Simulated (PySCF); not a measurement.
# From one method to the next for GeO

What do other methods print for GeO when all else stays?

Method: method and basis as typed in the scripts; program: PySCF 2.14.0.

**1. The system as given**

GeO: 2 atoms, charge 0, spin multiplicity 1.

Bond lengths: Ge1–O2 1.672 Å.

**2. Base script**

Input file input.py:

```python
from pyscf import gto, dft

mol = gto.M(
    atom='Ge 0 0 0; O 0 0 1.672',
    basis='minao',
    charge=0,
    spin=0,
    symmetry=True,
    verbose=4,
)
mf = dft.RKS(mol, xc='b3lyp5')
mf.kernel()
mf.dip_moment()
print('orbital energies (hartree):', mf.mo_energy[..., max(0, mol.nelec[1]-3):mol.nelec[0]+3].round(4))
```

Launch:

```sh
> OMP_NUM_THREADS=1 python input.py
```

Standard output, cut to the lines that bear on the results:

```text
[lines on the frontier levels of each cycle are left out]
PySCF version 2.14.0

[INPUT] verbose = 4
[INPUT] num. atoms = 2
[INPUT] num. electrons = 40
[INPUT] charge = 0
[INPUT] spin (= nelec alpha-beta = 2S) = 0
[INPUT] symmetry True subgroup None
[INPUT] Mole.unit = angstrom
[INPUT] Symbol           X                Y                Z      unit          X                Y                Z       unit  Magmom
[INPUT]  1 Ge     0.000000000000   0.000000000000   0.000000000000 AA    0.000000000000   0.000000000000   0.000000000000 Bohr   0.0
[INPUT]  2 O      0.000000000000   0.000000000000   1.672000000000 AA    0.000000000000   0.000000000000   3.159622080273 Bohr   0.0

nuclear repulsion = 81.022348083445
point group symmetry = Coov
symmetry origin: [0.         0.         0.63192442]
symmetry axis x: [1. 0. 0.]
symmetry axis y: [0. 1. 0.]
symmetry axis z: [0. 0. 1.]
num. orbitals of irrep A1 = 11
num. orbitals of irrep E1x = 5
num. orbitals of irrep E1y = 5
num. orbitals of irrep E2x = 1
num. orbitals of irrep E2y = 1
number of shells = 5
number of NR pGTOs = 124
number of NR cGTOs = 23
basis = minao
ecp = {}

******** <class 'pyscf.dft.rks_symm.SymAdaptedRKS'> ********
method = SymAdaptedRKS
initial guess = minao
damping factor = 0
level_shift factor = 0
DIIS = <class 'pyscf.scf.diis.CDIIS'>
diis_start_cycle = 1
diis_space = 8
diis_damp = 0
SCF conv_tol = 1e-09
SCF conv_tol_grad = None
SCF max_cycles = 50
direct_scf = True
direct_scf_tol = 1e-13
XC library pyscf.dft.libxc version 7.0.0
    S. Lehtola, C. Steigemann, M. J.T. Oliveira, and M. A.L. Marques.,  SoftwareX 7, 1–5 (2018)
XC functionals = b3lyp5
    P. A. M. Dirac.,  Math. Proc. Cambridge Philos. Soc. 26, 376 (1930)
    F. Bloch.,  Z. Phys. 57, 545 (1929)
    A. D. Becke.,  Phys. Rev. A 38, 3098 (1988)
    C. Lee, W. Yang, and R. G. Parr.,  Phys. Rev. B 37, 785 (1988)
    B. Miehlich, A. Savin, H. Stoll, and H. Preuss.,  Chem. Phys. Lett. 157, 200 (1989)
    S. H. Vosko, L. Wilk, and M. Nusair.,  Can. J. Phys. 58, 1200 (1980)
radial grids:
    Treutler-Ahlrichs [JCP 102, 346 (1995); DOI:10.1063/1.469408] (M4) radial grids

becke partition: Becke, JCP 88, 2547 (1988); DOI:10.1063/1.454033
pruning grids: <function nwchem_prune>
grids dens level: 3
symmetrized grids: True
atomic radii adjust function: <function treutler_atomic_radii_adjust>
small_rho_cutoff = 0
Freeze 0 electrons in irreps []
    40 free electrons in irreps A1 E1x E1y E2x E2y
Set gradient conv threshold to 3.16228e-05
Initial guess from minao.
tot grids = 34728
init E= -2151.54219937708
cycle= 1 E= -2151.76433698055  delta_E= -0.222  |g|= 0.708  |ddm|= 1.87
cycle= 2 E= -2148.31849984528  delta_E= 3.45  |g|= 2.24  |ddm|= 4.45
cycle= 3 E= -2152.05867243241  delta_E= -3.74  |g|= 0.262  |ddm|= 3.88
cycle= 4 E= -2152.05316457342  delta_E= 0.00551  |g|= 0.29  |ddm|= 0.0595
cycle= 5 E= -2152.0226495714  delta_E= 0.0305  |g|= 0.391  |ddm|= 0.155
cycle= 6 E= -2152.06312848129  delta_E= -0.0405  |g|= 0.267  |ddm|= 0.801
cycle= 7 E= -2152.08560976558  delta_E= -0.0225  |g|= 0.0487  |ddm|= 0.234
cycle= 8 E= -2152.08642572344  delta_E= -0.000816  |g|= 0.00213  |ddm|= 0.0531
cycle= 9 E= -2152.08642729702  delta_E= -1.57e-06  |g|= 0.000108  |ddm|= 0.00235
cycle= 10 E= -2152.08642730107  delta_E= -4.05e-09  |g|= 7.64e-07  |ddm|= 0.000124
cycle= 11 E= -2152.08642730107  delta_E= 9.09e-13  |g|= 9.45e-08  |ddm|= 7.69e-07
Extra cycle  E= -2152.08642730107  delta_E= 1.36e-12  |g|= 3.93e-07  |ddm|= 5.6e-07
converged SCF energy = -2152.08642730107
Dipole moment(X, Y, Z, Debye):  0.00000,  0.00000, -2.15103
orbital energies (hartree): [-0.3195 -0.3195 -0.2936 -0.0913 -0.0913  0.0944]
```

Wall time 1.6 s (1 thread of Intel Xeon Platinum 8488C, shared host); peak memory 0.15 GiB.

In short: E(SCF) = -2152.086427 Eh, 11 cycles, μ = 2.15 D.

The bond length is a typed value, not an optimised one.

**3. Pw6b95**

Run 1 changes functional: b3lyp5 → pw6b95.

input.py, as its differences from that of step 2:

```diff
@@ -10,3 +10,3 @@
 )
-mf = dft.RKS(mol, xc='b3lyp5')
+mf = dft.RKS(mol, xc='pw6b95')
 mf.kernel()
```

Launch:

```sh
> OMP_NUM_THREADS=1 python input.py
```

Standard output, cut to the lines that bear on the results:

```text
[lines on the frontier levels of each cycle are left out]
[... 46 set-up lines left out, the same as in an earlier log ...]
XC functionals = pw6b95
    Y. Zhao and D. G. Truhlar.,  J. Phys. Chem. A 109, 5656 (2005)
[... 14 set-up lines left out, the same as in an earlier log ...]
init E= -2152.71167896293
cycle= 1 E= -2152.96127202531  delta_E= -0.25  |g|= 0.697  |ddm|= 1.87
cycle= 2 E= -2149.77362468198  delta_E= 3.19  |g|= 2.28  |ddm|=  4.3
cycle= 3 E= -2153.26553334636  delta_E= -3.49  |g|= 0.149  |ddm|= 3.61
cycle= 4 E= -2153.26853280702  delta_E= -0.003  |g|= 0.126  |ddm|= 0.0611
cycle= 5 E= -2153.26721733372  delta_E= 0.00132  |g|= 0.14  |ddm|= 0.028
cycle= 6 E= -2153.23877263013  delta_E= 0.0284  |g|= 0.301  |ddm|= 0.224
cycle= 7 E= -2153.27399702399  delta_E= -0.0352  |g|= 0.0361  |ddm|= 0.433
cycle= 8 E= -2153.27444375977  delta_E= -0.000447  |g|= 0.0036  |ddm|= 0.0384
cycle= 9 E= -2153.27444826742  delta_E= -4.51e-06  |g|= 0.000446  |ddm|= 0.00484
cycle= 10 E= -2153.27444833692  delta_E= -6.95e-08  |g|= 6.4e-07  |ddm|= 0.000523
cycle= 11 E= -2153.27444833692  delta_E= -4.55e-13  |g|= 2.83e-07  |ddm|= 7.12e-07
Extra cycle  E= -2153.27444833692  delta_E= -1.82e-12  |g|= 1.03e-06  |ddm|= 1.53e-06
converged SCF energy = -2153.27444833692
Dipole moment(X, Y, Z, Debye):  0.00000,  0.00000, -2.22546
orbital energies (hartree): [-0.3351 -0.3351 -0.3106 -0.0844 -0.0844  0.1035]
```

Wall time 1.7 s (1 thread of Intel Xeon Platinum 8488C, shared host).

Result: E(SCF) = -2153.274448 Eh, 11 cycles, μ = 2.23 D.

**4. Wb97x**

Run 2 changes functional: b3lyp5 → wb97x.

input.py, as its differences from that of step 2:

```diff
@@ -10,3 +10,3 @@
 )
-mf = dft.RKS(mol, xc='b3lyp5')
+mf = dft.RKS(mol, xc='wb97x')
 mf.kernel()
```

Launch:

```sh
> OMP_NUM_THREADS=1 python input.py
```

Standard output, cut to the lines that bear on the results:

```text
[lines on the frontier levels of each cycle are left out]
[... 46 set-up lines left out, the same as in an earlier log ...]
XC functionals = wb97x
    J.-D. Chai and M. Head-Gordon.,  J. Chem. Phys. 128, 084106 (2008)
[... 14 set-up lines left out, the same as in an earlier log ...]
init E= -2151.51985220908
cycle= 1 E= -2151.92589908214  delta_E= -0.406  |g|= 0.673  |ddm|= 1.87
cycle= 2 E= -2150.29562518216  delta_E= 1.63  |g|= 2.22  |ddm|= 3.42
cycle= 3 E= -2152.19588524904  delta_E= -1.9  |g|= 0.191  |ddm|= 2.26
cycle= 4 E= -2152.2052889027  delta_E= -0.0094  |g|= 0.0817  |ddm|= 0.114
cycle= 5 E= -2152.20739545713  delta_E= -0.00211  |g|= 0.0177  |ddm|= 0.0721
cycle= 6 E= -2152.20749976359  delta_E= -0.000104  |g|= 0.00258  |ddm|= 0.0182
cycle= 7 E= -2152.2075017926  delta_E= -2.03e-06  |g|= 0.000833  |ddm|= 0.00246
cycle= 8 E= -2152.20750202721  delta_E= -2.35e-07  |g|= 0.000126  |ddm|= 0.001
cycle= 9 E= -2152.20750203279  delta_E= -5.59e-09  |g|= 3.63e-06  |ddm|= 0.000191
cycle= 10 E= -2152.2075020328  delta_E= -2.27e-12  |g|= 1.49e-07  |ddm|= 4.76e-06
Extra cycle  E= -2152.2075020328  delta_E= -1.82e-12  |g|= 2.89e-07  |ddm|= 5.23e-07
converged SCF energy = -2152.2075020328
Dipole moment(X, Y, Z, Debye):  0.00000,  0.00000, -2.23236
orbital energies (hartree): [-0.4142 -0.4142 -0.3868 -0.0067 -0.0067  0.1876]
```

Run time: 4.7 s. Hardware: 1 thread of Intel Xeon Platinum 8488C, shared host.

Result: E(SCF) = -2152.207502 Eh, 10 cycles, μ = 2.23 D.

**5. UKS**

Run 3 changes SCF type: RKS → UKS.

Input file input.py:

```python
from pyscf import gto, dft

mol = gto.M(
    atom='Ge 0 0 0; O 0 0 1.672',
    basis='minao',
    charge=0,
    spin=0,
    symmetry=True,
    verbose=4,
)
mf = dft.UKS(mol, xc='b3lyp5')
mf.kernel()
mf.dip_moment()
print('orbital energies (hartree):', [e[max(0, n-3):n+3].round(4) for e, n in zip(mf.mo_energy, mol.nelec)])
```

Launch:

```sh
> OMP_NUM_THREADS=1 python input.py
```

Standard output, cut to the lines that bear on the results:

```text
[lines on the frontier levels of each cycle are left out]
[... 30 set-up lines left out, the same as in an earlier log ...]
******** <class 'pyscf.dft.uks_symm.SymAdaptedUKS'> ********
method = SymAdaptedUKS
[... 12 set-up lines left out, the same as in an earlier log ...]
number electrons alpha = 20  beta = 20
[... 22 set-up lines left out, the same as in an earlier log ...]
init E= -2151.51700248271
cycle= 1 E= -2151.7547851006  delta_E= -0.238  |g|= 0.505  |ddm|= 1.32
cycle= 2 E= -2148.28098778188  delta_E= 3.47  |g|= 1.58  |ddm|= 3.17
cycle= 3 E= -2152.05674061003  delta_E= -3.78  |g|= 0.191  |ddm|= 2.77
cycle= 4 E= -2152.04883981761  delta_E= 0.0079  |g|= 0.217  |ddm|= 0.0461
cycle= 5 E= -2152.01795659011  delta_E= 0.0309  |g|= 0.286  |ddm|= 0.106
cycle= 6 E= -2152.06566468895  delta_E= -0.0477  |g|= 0.178  |ddm|= 0.569
cycle= 7 E= -2152.08562023476  delta_E= -0.02  |g|= 0.0342  |ddm|= 0.155
cycle= 8 E= -2152.0864256309  delta_E= -0.000805  |g|= 0.00153  |ddm|= 0.0373
cycle= 9 E= -2152.08642727552  delta_E= -1.64e-06  |g|= 8.94e-05  |ddm|= 0.00191
cycle= 10 E= -2152.08642730039  delta_E= -2.49e-08  |g|= 2.71e-05  |ddm|= 0.000811
cycle= 11 E= -2152.08642730105  delta_E= -6.6e-10  |g|= 4.63e-06  |ddm|= 8.47e-05
Extra cycle  E= -2152.08642730081  delta_E= 2.46e-10  |g|= 1.93e-05  |ddm|= 2.75e-05
converged SCF energy = -2152.08642730081  <S^2> = 1.0658141e-13  2S+1 = 1
Dipole moment(X, Y, Z, Debye):  0.00000,  0.00000, -2.15126
orbital energies (hartree): [array([-0.3195, -0.3195, -0.2936, -0.0913, -0.0913,  0.0944]), array([-0.3195, -0.3195, -0.2936, -0.0913, -0.0913,  0.0944])]
```

Wall time 2 s (1 thread of Intel Xeon Platinum 8488C, shared host); peak memory 0.15 GiB.

Outcome: E(SCF) = -2152.086427 Eh (no change), 11 cycles, μ = 2.15 D.

**6. Slater,**

Run 4 changes functional: b3lyp5 → slater,.

input.py, as its differences from that of step 2:

```diff
@@ -10,3 +10,3 @@
 )
-mf = dft.RKS(mol, xc='b3lyp5')
+mf = dft.RKS(mol, xc='slater,')
 mf.kernel()
```

Launch:

```sh
> OMP_NUM_THREADS=1 python input.py
```

Standard output, cut to the lines that bear on the results:

```text
[lines on the frontier levels of each cycle are left out]
[... 46 set-up lines left out, the same as in an earlier log ...]
XC functionals = slater,
[... 16 set-up lines left out, the same as in an earlier log ...]
init E= -2144.59828865623
cycle= 1 E= -2144.77717712453  delta_E= -0.179  |g|= 0.727  |ddm|= 1.87
cycle= 2 E= -2140.83255707689  delta_E= 3.94  |g|= 2.06  |ddm|= 4.73
cycle= 3 E= -2144.86354138229  delta_E= -4.03  |g|= 0.673  |ddm|= 4.62
cycle= 4 E= -2144.87585039392  delta_E= -0.0123  |g|= 0.662  |ddm|= 0.0606
cycle= 5 E= -2144.98900186124  delta_E= -0.113  |g|= 0.56  |ddm|= 1.51
cycle= 6 E= -2144.99404897623  delta_E= -0.00505  |g|= 0.544  |ddm|= 0.0358
cycle= 7 E= -2145.07885567048  delta_E= -0.0848  |g|= 0.122  |ddm|= 0.682
cycle= 8 E= -2145.08415319313  delta_E= -0.0053  |g|= 0.0137  |ddm|= 0.162
cycle= 9 E= -2145.08421131755  delta_E= -5.81e-05  |g|= 0.004  |ddm|= 0.0193
cycle= 10 E= -2145.08421671838  delta_E= -5.4e-06  |g|= 0.000324  |ddm|= 0.00473
cycle= 11 E= -2145.08421675401  delta_E= -3.56e-08  |g|= 3.05e-06  |ddm|= 0.000351
cycle= 12 E= -2145.08421675401  delta_E= -9.09e-13  |g|= 1.31e-08  |ddm|= 3.32e-06
Extra cycle  E= -2145.08421675401  delta_E= 2.73e-12  |g|= 8.2e-08  |ddm|= 1.04e-07
converged SCF energy = -2145.08421675401
Dipole moment(X, Y, Z, Debye):  0.00000,  0.00000, -1.65355
orbital energies (hartree): [-0.2479 -0.2479 -0.2089 -0.0779 -0.0779  0.097 ]
```

It took 1.4 s on 1 thread of Intel Xeon Platinum 8488C, shared host.

The functional (slater,) is unsound on purpose, so the numbers below don't describe GeO as the base run means it. Outcome: E(SCF) = -2145.084217 Eh, 12 cycles, μ = 1.65 D.

**7. R2scan**

Run 5 changes functional: b3lyp5 → r2scan.

input.py, as its differences from that of step 2:

```diff
@@ -10,3 +10,3 @@
 )
-mf = dft.RKS(mol, xc='b3lyp5')
+mf = dft.RKS(mol, xc='r2scan')
 mf.kernel()
```

Launch:

```sh
> OMP_NUM_THREADS=1 python input.py
```

Standard output, cut to the lines that bear on the results:

```text
[lines on the frontier levels of each cycle are left out]
[... 46 set-up lines left out, the same as in an earlier log ...]
XC functionals = r2scan
    J. W. Furness, A. D. Kaplan, J. Ning, J. P. Perdew, and J. Sun.,  J. Phys. Chem. Lett. 11, 8208-8215 (2020)
    J. W. Furness, A. D. Kaplan, J. Ning, J. P. Perdew, and J. Sun.,  J. Phys. Chem. Lett. 11, 9248-9248 (2020)
    J. W. Furness, A. D. Kaplan, J. Ning, J. P. Perdew, and J. Sun.,  J. Phys. Chem. Lett. 11, 8208-8215 (2020)
    J. W. Furness, A. D. Kaplan, J. Ning, J. P. Perdew, and J. Sun.,  J. Phys. Chem. Lett. 11, 9248-9248 (2020)
[... 14 set-up lines left out, the same as in an earlier log ...]
init E= -2151.63839949962
cycle= 1 E= -2151.82982717597  delta_E= -0.191  |g|= 0.71  |ddm|= 1.87
cycle= 2 E= -2148.03971580173  delta_E= 3.79  |g|= 2.13  |ddm|= 4.64
cycle= 3 E= -2152.05786171717  delta_E= -4.02  |g|= 0.459  |ddm|= 4.31
cycle= 4 E= -2151.97448919951  delta_E= 0.0834  |g|= 0.595  |ddm|= 0.262
cycle= 5 E= -2152.06118577688  delta_E= -0.0867  |g|= 0.533  |ddm|= 1.43
cycle= 6 E= -2152.14911866453  delta_E= -0.0879  |g|= 0.0793  |ddm|= 0.466
cycle= 7 E= -2152.15128674409  delta_E= -0.00217  |g|= 0.00153  |ddm|= 0.09
cycle= 8 E= -2152.15128760326  delta_E= -8.59e-07  |g|= 0.000223  |ddm|= 0.00222
cycle= 9 E= -2152.15128762074  delta_E= -1.75e-08  |g|= 8.34e-06  |ddm|= 0.000246
cycle= 10 E= -2152.15128762077  delta_E= -2.86e-11  |g|= 4.18e-07  |ddm|= 1e-05
Extra cycle  E= -2152.15128762076  delta_E= 3.18e-12  |g|= 2.27e-06  |ddm|= 3.06e-06
converged SCF energy = -2152.15128762076
Dipole moment(X, Y, Z, Debye):  0.00000,  0.00000, -2.00598
orbital energies (hartree): [-0.3006 -0.3006 -0.2696 -0.1174 -0.1174  0.0715]
```

It took 1.7 s on 1 thread of Intel Xeon Platinum 8488C, shared host.

This run: E(SCF) = -2152.151288 Eh, 10 cycles, μ = 2.01 D.

**8. Side by side**

```
              run  E(SCF) (hartree)  from base (eV)  cycles  gap (eV)  dipole (D)
             base      -2152.086427               0      11      5.50        2.15
           pw6b95      -2153.274448  not comparable      11      6.16        2.23
            wb97x      -2152.207502  not comparable      10     10.34        2.23
              UKS      -2152.086427          0.0000      11      5.50        2.15
slater, (unsound)      -2145.084217  not comparable      12      3.56        1.65
           r2scan      -2152.151288  not comparable      10      4.14        2.01
```

Wall time on 1 thread of Intel Xeon Platinum 8488C, shared host, start-up included: base 1.6 s; pw6b95 1.7 s; wb97x 4.7 s; UKS 2 s; slater, (unsound) 1.4 s; r2scan 1.7 s.

What this shows: With UKS the SCF ends at the base energy. The gap between the frontier levels is 4.1 eV with r2scan (0 % exact exchange) and 6.2 eV with pw6b95 (28 %): exact exchange opens it. A lower total energy from another functional means nothing by itself. Rows marked unsound come from settings spoiled on purpose.
